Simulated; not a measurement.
Set up this calculation, as the native input.

* Task: single point
* Functional: PBEsol
* Potentials or basis: all-electron LAPW, scalar-relativistic
* Cutoff: 281 eV (chosen from the basis error)
* Basis error allowed: 0.001 eV/atom
* k mesh: 7 × 7 × 7
* Occupations: fermi-dirac, width 0.05 eV
* Spin: no spin polarisation

The system is TaRh3.

```
CELL_PARAMETERS angstrom
3.86000 0.00000 0.00000
0.00000 3.86000 0.00000
0.00000 0.00000 3.86000
ATOMIC_POSITIONS crystal
Ta 0.00000 0.00000 0.00000
Rh 0.50000 0.50000 0.00000
Rh 0.50000 0.00000 0.50000
Rh 0.00000 0.50000 0.50000
```

One way to write it, as run:

input.yaml

```yaml
crystal:
  lattice:
    - [3.86, 0.0, 0.0]
    - [0.0, 3.86, 0.0]
    - [0.0, 0.0, 3.86]
  atoms:
    - { symbol: Ta, position: [0.0, 0.0, 0.0] }
    - { symbol: Rh, position: [0.5, 0.5, 0.0] }
    - { symbol: Rh, position: [0.5, 0.0, 0.5] }
    - { symbol: Rh, position: [0.0, 0.5, 0.5] }
kpoints:
  mp_grid: { grid: [7, 7, 7] }
scf:
  occupations: { method: fermi_dirac, width: 0.05 }
hamiltonian:
  xc: pbesol
  pseudopotentials: { kind: all_electron, lapw: { basis_error: 0.001 } }
output:
  forces: true
  stress: true
  eigenvalues: true
  populations: true
```

Potentials or basis: all-electron LAPW, scalar-relativistic.

Command:

```sh
$ dft run input.yaml --threads 2 --pin off --max-ram 8192MiB --backend cpu --events-out ev --progress --plain --runs-dir out
```

Results of the run:

```
Pressure               : -3.0 GPa
Band gap on the k mesh : none (metal or under the smearing width)
```

It took 11 s on 2 threads of Intel(R) Xeon(R) 6975P-C (Granite Rapids) (shared host), peak memory 0.56 GiB.
